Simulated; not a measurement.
# CoPtO2: one candidate structure, part 3 of 3

Aim: relax CoPtO2 from this start, structure listed in a database for this formula (P1, No. 1), and see where it ends.

DFT PBE, scalar-relativistic, plane waves, PAW.

### Step 5. The relaxation

The input, input.yaml:

```yaml
crystal:
  lattice:
    - [1.4259305428, 0.8232613827, 5.9597122525]
    - [-1.4259305428, 0.8232613827, 5.9597122525]
    - [0.0, -1.6465227655, 5.9597122525]
  atoms:
    - { symbol: Co, position: [0.5, 0.5, 0.5] }
    - { symbol: Pt, position: [0.0, 0.0, 0.0] }
    - { symbol: O, position: [0.1122664468, 0.1122664468, 0.1122664468] }
    - { symbol: O, position: [0.8877335532, 0.8877335532, 0.8877335532] }
basis:
  ecutwfc: 420
kpoints:
  mp_grid: { grid: [18, 18, 18] }
hamiltonian:
  xc: pbe
scf:
  occupations: { method: gaussian, width: 0.1 }
output:
  forces: true
  stress: true
  eigenvalues: true
relax:
  adjacent_minimum: "off"
  f_tol: 0.01
  max_steps: 80
  cell: { stress_tol: 0.05 }
```

On the command line:

```sh
> dft run input.yaml --threads 4 --pin off --max-ram 10240MiB --backend cpu --events-out ev --progress --plain --runs-dir out
```

The program printed:

```text
Warning: RAYON_NUM_THREADS=4 ignored (pool sized by the plan → 4); use --threads N
basis.fft_grid_basis auto: the FFT boxes are laid along the combinations [[1, 0, -1], [0, 1, -1], [0, 0, 1]] of the cell's own vectors, 2.852, 2.852 and 6.183 Å long. The dense box has 20×20×45 points. Along the cell's own vectors, as sized, it would have 45×45×45, 5.06 times as many. Of the 12 symmetry operations that the crystal satisfies within crystal.symmetry.tolerance (time reversal apart; of a slab, those that keep its plane) the dense box along the cell's own vectors carries 12, and the one as laid loses 8 of those. basis.fft_grid_basis: typed keeps the cell's own vectors: state it where this run's energies or levels are differenced outside the engine with another run's, or held beside a run that keeps those vectors.
Engine: dft, x86_64-unknown-linux-gnu
Pseudopotentials: kind: paw
Pseudopotential: Co, paw, valence charge 17, recommended cutoff 420 eV (normal), Co.paw
Pseudopotential: Pt, paw, valence charge 18, recommended cutoff 420 eV (normal), Pt.paw
Pseudopotential: O, paw, valence charge 6, recommended cutoff 420 eV (normal), O.paw
Functional definition: PBE
  parameter kappa = 0.804
  parameter beta = 0.06672455060314922
  exchange = pbe_x(kappa = kappa, mu = beta*pi^2/3)
  correlation = pbe_c(beta = beta)
Crystal: 4 atoms, lattice volume = 41.977 Å³
Basis set: ecut = 420 eV, 829 PW (Γ), FFT grids on a1−a3, a2−a3, a3, exchange–correlation on 40×40×90 points (8 copies of the dense FFT grid, shifted against one another)
Bands: 29, of which v1, the nominal top of the filled ones, is band 24 counted from 1 (23 counted from 0)
Symmetry: 12 space group operations
Space group: R-3m (ITA 166), of the structure as read, at distance tolerance 3.5e-5 Å
k-points: 580 of 5832
Non-local potential: Co, projectors of the file, l = 0: 3, l = 1: 2, l = 2: 3, l = 3: 1
Non-local potential: Pt, projectors of the file, l = 0: 3, l = 1: 2, l = 2: 2, l = 3: 1
Non-local potential: O, projectors of the file, l = 0: 2, l = 1: 2, l = 2: 1
PAW form: soft (Blöchl's): semilocal exchange-correlation on the pseudo side does not see the compensation charge
PAW one-centre angular grid: Co, 590 points (default); XC on 64 Gauss nodes
PAW one-centre angular grid: Pt, 590 points (default); XC on 64 Gauss nodes
PAW one-centre angular grid: O, 110 points (default); XC on 64 Gauss nodes
Initial density: superposition of atomic densities (neutral atoms: chi_scale 0, normalization atom), corrected by the library's trained network
Initial wavefunctions: pseudopotential atomic-orbital guess
Functional: x = pbe(κ = 0.804, μ = 0.2195149727645171), c = pbe(β = 0.06672455060314922)
SCF iter   1: F=—  HF=-18782.444141 eV  |F-HF|=—  |Δ(HF+E_count)|=         —  Δρ=5.41e-3  dr2=5.18e-3  ethr=1.77e-3  ⟨swp⟩=6.0  Hψ=65923  notcnv=0
preconditioner: auto → Kerker (q_TF=auto, 2.780 Å⁻¹)  [metal: Δε(μ)=0.078 eV  Ē_g=10.585 eV  σ=0.100 eV  W_gap=0.42  n_scr=16 (ndim 8)  ℏωp=31.9 eV  f_vac=0.005  D(μ)=0.69/eV (n_scr^D=2)]
SCF iter   2: F=—  HF=-18782.444183 eV  |F-HF|=—  |Δ(HF+E_count)|=   4.22e-5  Δρ=2.78e-3  dr2=1.66e-3  ethr=1.10e-5  ⟨swp⟩=1.7  Hψ=24249  notcnv=0
SCF iter   3: F=—  HF=-18782.444016 eV  |F-HF|=—  |Δ(HF+E_count)|=   1.67e-4  Δρ=3.57e-4  dr2=5.93e-5  ethr=3.52e-6  ⟨swp⟩=2.9  Hψ=31289  notcnv=0
SCF iter   4: F=—  HF=-18782.443959 eV  |F-HF|=—  |Δ(HF+E_count)|=   5.76e-5  Δρ=1.65e-4  dr2=8.50e-6  ethr=1.26e-7  ⟨swp⟩=2.1  Hψ=23281  notcnv=0
SCF iter   5: F=—  HF=-18782.443959 eV  |F-HF|=—  |Δ(HF+E_count)|=   5.69e-8  Δρ=6.23e-5  dr2=1.84e-6  ethr=1.81e-8  ⟨swp⟩=2.0  Hψ=24018  notcnv=0
SCF iter   6: F=—  HF=-18782.443959 eV  |F-HF|=—  |Δ(HF+E_count)|=   1.89e-7  Δρ=1.79e-5  dr2=1.73e-7  ethr=3.91e-9  ⟨swp⟩=2.5  Hψ=21767  notcnv=0
SCF iter   7: F=-18782.443959 eV  HF=-18782.443959 eV  |F-HF|=4.30e-8  |Δ(HF+E_count)|=   4.92e-8  Δρ=8.05e-6  dr2=4.51e-8  ethr=2.13e-10  ⟨swp⟩=6.8  Hψ=63128  notcnv=0
SCF 1 converged in 7 iterations: F = -18782.443959 eV  dr2 = 4.51e-8
relax step   1: F+E_penalty+E_count = -18782.44395877 eV  Δ(F+E_penalty+E_count) = +0.000e0 eV  max|allowed force component| = 2.625e-2 eV/Å  Δτ_max = 0.0000 Å  P = +0.507 GPa  Ω = 41.977 Å³  (7 SCF iters, dr2 threshold 1.00e-7 eV, accepted)
Crystal: 4 atoms, lattice volume = 42.057 Å³
Initial density: handed on by an earlier stage of this run
Initial wavefunctions: those handed on with the density
iter 1 solved again at ethr=7.02e-7 eV; its pass at ethr=3.10e-3 eV (dr2=3.30e-4 eV) is discarded
SCF iter   1: F=—  HF=-18782.443888 eV  |F-HF|=—  |Δ(HF+E_count)|=         —  Δρ=7.58e-4  dr2=3.30e-4  ethr=7.02e-7  ⟨swp⟩=2.5  Hψ=71723  notcnv=0
preconditioner: auto → Kerker (q_TF=auto, 2.779 Å⁻¹)  [metal: Δε(μ)=0.086 eV  Ē_g=10.569 eV  σ=0.100 eV  W_gap=0.46  n_scr=16 (ndim 8)  ℏωp=31.9 eV  f_vac=0.006  D(μ)=0.68/eV (n_scr^D=2)]
SCF iter   2: F=—  HF=-18782.443807 eV  |F-HF|=—  |Δ(HF+E_count)|=   8.10e-5  Δρ=3.23e-4  dr2=1.02e-4  ethr=7.02e-7  ⟨swp⟩=1.0  Hψ=16820  notcnv=0
SCF iter   3: F=—  HF=-18782.443797 eV  |F-HF|=—  |Δ(HF+E_count)|=   1.02e-5  Δρ=1.16e-4  dr2=2.04e-5  ethr=2.17e-7  ⟨swp⟩=1.0  Hψ=16820  notcnv=0
SCF iter   4: F=—  HF=-18782.443795 eV  |F-HF|=—  |Δ(HF+E_count)|=   2.13e-6  Δρ=5.87e-5  dr2=2.37e-6  ethr=4.34e-8  ⟨swp⟩=1.0  Hψ=16820  notcnv=0
SCF iter   5: F=—  HF=-18782.443795 eV  |F-HF|=—  |Δ(HF+E_count)|=   5.34e-7  Δρ=3.08e-5  dr2=6.80e-7  ethr=5.05e-9  ⟨swp⟩=2.2  Hψ=25252  notcnv=0
SCF iter   6: F=-18782.443794 eV  HF=-18782.443794 eV  |F-HF|=6.69e-8  |Δ(HF+E_count)|=   9.94e-8  Δρ=1.12e-5  dr2=9.88e-8  ethr=8.51e-10  ⟨swp⟩=5.0  Hψ=61516  notcnv=0
SCF 2 converged in 6 iterations: F = -18782.443794 eV  dr2 = 9.88e-8
relax step   2: F+E_penalty+E_count = -18782.44379438 eV  Δ(F+E_penalty+E_count) = +1.644e-4 eV  max|allowed force component| = 1.057e-3 eV/Å  Δτ_max = 0.0014 Å  P = +0.087 GPa  Ω = 42.057 Å³  energy of the carried Pulay correction = -3.433e-4 eV  (6 SCF iters, dr2 threshold 4.00e-7 eV, accepted)
Crystal: 4 atoms, lattice volume = 42.070 Å³
iter 1 solved again at ethr=1.63e-8 eV; its pass at ethr=3.10e-3 eV (dr2=7.64e-6 eV) is discarded
SCF iter   1: F=—  HF=-18782.443801 eV  |F-HF|=—  |Δ(HF+E_count)|=         —  Δρ=1.05e-4  dr2=7.51e-6  ethr=1.63e-8  ⟨swp⟩=2.0  Hψ=59823  notcnv=0
preconditioner: auto → Kerker (q_TF=auto, 2.779 Å⁻¹)  [metal: Δε(μ)=0.087 eV  Ē_g=10.566 eV  σ=0.100 eV  W_gap=0.46  n_scr=16 (ndim 8)  ℏωp=31.9 eV  f_vac=0.005  D(μ)=0.69/eV (n_scr^D=2)]
SCF iter   2: F=—  HF=-18782.443742 eV  |F-HF|=—  |Δ(HF+E_count)|=   5.86e-5  Δρ=4.63e-5  dr2=2.70e-6  ethr=1.60e-8  ⟨swp⟩=1.0  Hψ=16820  notcnv=0
SCF iter   3: F=—  HF=-18782.443742 eV  |F-HF|=—  |Δ(HF+E_count)|=   2.80e-7  Δρ=1.66e-5  dr2=5.51e-7  ethr=5.75e-9  ⟨swp⟩=1.0  Hψ=16820  notcnv=0
SCF iter   4: F=—  HF=-18782.443742 eV  |F-HF|=—  |Δ(HF+E_count)|=   6.73e-8  Δρ=8.30e-6  dr2=6.51e-8  ethr=1.17e-9  ⟨swp⟩=1.0  Hψ=16820  notcnv=0
iter 5 did not close the SCF: its close was put off for the readings that it lacked (scf_convergence_deferred on its scf_iter line)
SCF iter   5: F=-18782.443742 eV  HF=-18782.443742 eV  |F-HF|=6.80e-9  |Δ(HF+E_count)|=   1.67e-8  Δρ=3.08e-6  dr2=9.30e-9  ethr=1.38e-10  ⟨swp⟩=2.2  Hψ=30014  notcnv=0
SCF iter   6: F=-18782.443742 eV  HF=-18782.443742 eV  |F-HF|=5.82e-10  |Δ(HF+E_count)|=  9.09e-10  Δρ=9.97e-7  dr2=9.87e-10  ethr=1.98e-11  ⟨swp⟩=2.4  Hψ=49388  notcnv=0
SCF 3 converged in 6 iterations: F = -18782.443742 eV  dr2 = 9.87e-10
relax step   3: F+E_penalty+E_count = -18782.44374208 eV  Δ(F+E_penalty+E_count) = +5.231e-5 eV  max|allowed force component| = 1.779e-3 eV/Å  Δτ_max = 0.0001 Å  P = +0.009 GPa  Ω = 42.070 Å³  energy of the carried Pulay correction = -3.996e-4 eV  (6 SCF iters, dr2 threshold 3.74e-8 eV, accepted)
Initial wavefunctions: pseudopotential atomic-orbital guess (no wavefunctions were taken with the density)
iter 1 solved again at ethr=6.41e-8 eV; its pass at ethr=3.10e-3 eV (dr2=3.01e-5 eV) is discarded
SCF iter   1: F=—  HF=-18782.444163 eV  |F-HF|=—  |Δ(HF+E_count)|=         —  Δρ=1.28e-4  dr2=1.70e-7  ethr=6.41e-8  ⟨swp⟩=3.4  Hψ=107875  notcnv=0
SCF iter   2: F=—  HF=-18782.444136 eV  |F-HF|=—  |Δ(HF+E_count)|=   2.70e-5  Δρ=6.50e-5  dr2=4.89e-8  ethr=3.62e-10  ⟨swp⟩=2.0  Hψ=27695  notcnv=0
SCF iter   3: F=—  HF=-18782.444147 eV  |F-HF|=—  |Δ(HF+E_count)|=   1.08e-5  Δρ=4.03e-6  dr2=1.25e-9  ethr=1.04e-10  ⟨swp⟩=2.2  Hψ=23076  notcnv=0
SCF iter   4: F=—  HF=-18782.444147 eV  |F-HF|=—  |Δ(HF+E_count)|=   3.04e-8  Δρ=8.27e-7  dr2=6.33e-10  ethr=2.65e-12  ⟨swp⟩=2.1  Hψ=24227  notcnv=0
SCF iter   5: F=—  HF=-18782.444147 eV  |F-HF|=—  |Δ(HF+E_count)|=  4.37e-11  Δρ=3.16e-7  dr2=1.60e-10  ethr=1.35e-12  ⟨swp⟩=1.0  Hψ=16820  notcnv=0
SCF iter   6: F=—  HF=-18782.444147 eV  |F-HF|=—  |Δ(HF+E_count)|=  3.27e-11  Δρ=2.29e-7  dr2=4.59e-11  ethr=1.00e-12  ⟨swp⟩=1.0  Hψ=16820  notcnv=0
SCF iter   7: F=-18782.444147 eV  HF=-18782.444147 eV  |F-HF|=2.18e-11  |Δ(HF+E_count)|=  7.28e-12  Δρ=1.78e-7  dr2=1.24e-11  ethr=1.00e-12  ⟨swp⟩=4.0  Hψ=51060  notcnv=0
SCF 4 converged in 7 iterations: F = -18782.444147 eV  dr2 = 1.24e-11
relax step   4: F+E_penalty+E_count = -18782.44414716 eV  Δ(F+E_penalty+E_count) = -4.051e-4 eV  max|allowed force component| = 1.749e-3 eV/Å  Δτ_max = 0.0000 Å  P = +0.025 GPa  Ω = 42.070 Å³  stress off target by 3.45e-2 GPa  SCF on the basis re-selected at this cell (its energy is not comparable with the rows above)  (7 SCF iters)
basis re-selected at this cell: Δ(F+E_penalty+E_count) = -4.051e-4 eV, ΔP = +0.016 GPa vs the last step (what re-selecting the basis moved, of the pressure what is left beyond the Pulay correction that the steps carried, after the strain that the cell walked since its last selection, with what the two solves' SCF thresholds leave and, on support functions, any second-order correction that the steps lacked; it is no measure of the basis error at this ecutwfc). This SCF's stress stands 3.45e-2 GPa from its target on what of the cell is left free (relax.cell.stress_tol is 5.00e-2 GPa) and its largest allowed force component is 1.75e-3 eV/Å (relax.f_tol is 1.00e-2 eV/Å): within both
SCF converged after 7 iterations
Free energy (F): -18782.444147 eV
Harris-Foulkes:  -18782.444147 eV  (|F-HF|=2.18e-11)
Internal energy: -18782.440712 eV  (E = F + TS)
E sigma→0 (E₀):  -18782.442430 eV
Entropy (-TS):   -0.003435 eV (-0.859 meV/atom)
Fermi energy:    15.954752 eV
--- Per-component energies (eV) ---
  E_band       = -495.863700
  E_kinetic    = 1436.201904
  E_local      = -5755.460008  (includes V_loc(G=0)·N_el)
  E_nonlocal   = 751.867254
  E_hartree    = 2303.897240
  E_xc         = -565.756341
  E_vxc        = -693.044930  (∫ρ·V_xc dr)
  E_paw        = -11282.856777  (= ΣΔE_a)
  E_vpaw       = -843.227621  (= ΣTr[D̂ρ^β])
  E_aug_tail   = 0.005041  (compensation charges beyond the density's cutoff)
  E_ewald      = -5670.339024
  E_smearing   = -0.003435  (= −TS)
  E_closure    = -0.000000  (closes the sum)
  Σ components = -18782.444147   (vs F -18782.444147, Δ=0.00e0)
--- Forces (eV/Å), atoms counted from 1 ---
  atom   1  Co    -0.00000000     0.00000000    -0.00000000
  atom   2  Pt     0.00000000     0.00000000    -0.00000000
  atom   3  O      0.00000000     0.00000000    -0.00174895
  atom   4  O      0.00000000    -0.00000000     0.00174895
  max |Σ_I F_I| component: 4.34e-19 eV/Å
--- Stress (GPa, compression-positive) ---
        0.034469       0.000000      -0.000000
        0.000000       0.034469       0.000000
       -0.000000       0.000000       0.006620
  P = ⅓ Tr σ = 0.0252 GPa (0.252 kbar)
--- Band table (eV; the first three rows and the last of 580) ---
  k-point 0: bands = ["-82.5934", "-79.6648", "-42.9518", "-42.9518", "-42.9088", "-37.2086", "-36.4856", "-36.4856", "-5.4371", "-3.5650", "6.5371", "9.1898", "9.5846", "9.5846", "11.5199", "12.7127", "12.7127", "12.9623", "12.9623", "14.1151", "14.1151", "14.4368", "14.4368", "14.5432", "17.8213", "17.8213", "18.6911", "21.4903", "24.7805"]
  k-point 1: bands = ["-82.5930", "-79.6646", "-42.9539", "-42.9523", "-42.9085", "-37.2077", "-36.4934", "-36.4876", "-5.4023", "-3.5624", "6.5819", "9.2751", "9.4770", "9.6014", "11.6151", "12.5071", "12.5983", "12.9276", "13.0469", "14.1032", "14.1390", "14.4091", "14.4948", "14.5584", "17.7481", "17.7925", "18.7453", "21.6771", "24.8643"]
  k-point 2: bands = ["-82.5918", "-79.6640", "-42.9598", "-42.9538", "-42.9076", "-37.2050", "-36.5158", "-36.4932", "-5.3005", "-3.5553", "6.7113", "9.2226", "9.5173", "9.6502", "11.7941", "12.0506", "12.3443", "12.8184", "13.2664", "13.9353", "14.1583", "14.4137", "14.6186", "14.6640", "17.5590", "17.7122", "18.8868", "22.1819", "25.1110"]
  k-point 579: bands = ["-82.5934", "-79.6647", "-42.9518", "-42.9518", "-42.9087", "-37.2086", "-36.4856", "-36.4856", "-5.2015", "-3.9348", "8.1388", "8.8573", "9.5575", "9.7244", "9.7244", "12.0459", "12.0459", "12.9715", "12.9715", "14.1954", "14.1954", "15.1472", "15.2736", "15.2736", "17.4018", "17.4018", "19.9487", "20.4419", "24.6005"]
--- Relaxed structure (3 steps of the walk, 3 accepted, 1 SCFs on fresh bases) ---
  F+E_penalty+E_count = -18782.44414716 eV   max|allowed force component| = 1.749e-3 eV/Å   (the final SCF, on the basis selected at the relaxed cell)
  cell:  # Å, volume = 42.0704 Å³
    - [1.4273478211802078, 0.8240796487689479, 5.961099127532025]
    - [-1.4273478211802078, 0.8240796487689479, 5.961099127532025]
    - [7.459871746272263e-34, -1.6481592975879076, 5.961099127525111]
  atoms:
    - { symbol: Co, position: [0.49999999999999994, 0.49999999999999994, 0.49999999999999983] }
    - { symbol: Pt, position: [8.7170910100138e-21, 8.717091010013778e-21, 8.717091009876339e-21] }
    - { symbol: O, position: [0.11234993413275193, 0.11234993413275193, 0.11234993413275193] }
    - { symbol: O, position: [0.887650065867248, 0.887650065867248, 0.8876500658672479] }
```

Run time: 34 s. Hardware: 4 threads of AMD EPYC 7R43 (Zen 3), shared host; peak memory 0.88 GiB.

Step by step:

| step | energy from step 1 (eV/cell) | largest force component (eV/Å) | pressure (GPa) | volume (Å³) |
| --- | --- | --- | --- | --- |
| 1 | 0.0000 | 0.0262 | 0.51 | 41.98 |
| 2 | 0.0002 | 0.0011 | 0.09 | 42.06 |
| 3 | 0.0002 | 0.0018 | 0.01 | 42.07 |
| 4 | -0.0002 | 0.0017 | 0.03 | 42.07 |

Step 1 is the start. Step 4 repeats the geometry before it on a plane-wave basis chosen anew for that cell, so its energy need not be comparable with the rows above.

Lengths and angles in the start's conventional setting:

|  | before | after | change |
| --- | --- | --- | --- |
| a (Å) | 2.852 | 2.855 | +0.1 % |
| b (Å) | 2.852 | 2.855 | +0.1 % |
| c (Å) | 17.879 | 17.883 | 0.0 % |
| volume (Å³/atom) | 10.49 | 10.52 | +0.2 % |
| shortest distance (Å) | 1.912 | 1.913 | 0.0 % |
| space group (0.01 Å) | R-3m | R-3m | same |

Forces and stress were held to the start's 12 operations: a distortion of lower symmetry was not tested.

### Step 6. Results

This closing draws on all 3 parts. Changes of volume or cell count from the first structure of part 1.

Formation energies count from the elements, computed with the same settings in runs not shown here.

| quantity | value |
| --- | --- |
| cell (conventional) | a = 2.855 Å, b = 2.855 Å, c = 17.883 Å, α = 90.00°, β = 90.00°, γ = 120.00° |
| space group | R-3m (No. 166) |
| volume | 10.52 Å³/atom |
| gap on the mesh | none (metal) |
| formation energy from the elements | -0.834 eV/atom |

What this shows: The structure ended in another space group than at the start: P1 to R-3m. With -0.83 eV/atom it lies under the elements, which doesn't yet make it stable against other compounds of them. The runs treat Pt without spin-orbit coupling. A spin-polarised run here lost its starting moments, which speaks against magnetism, though one start doesn't rule it out.
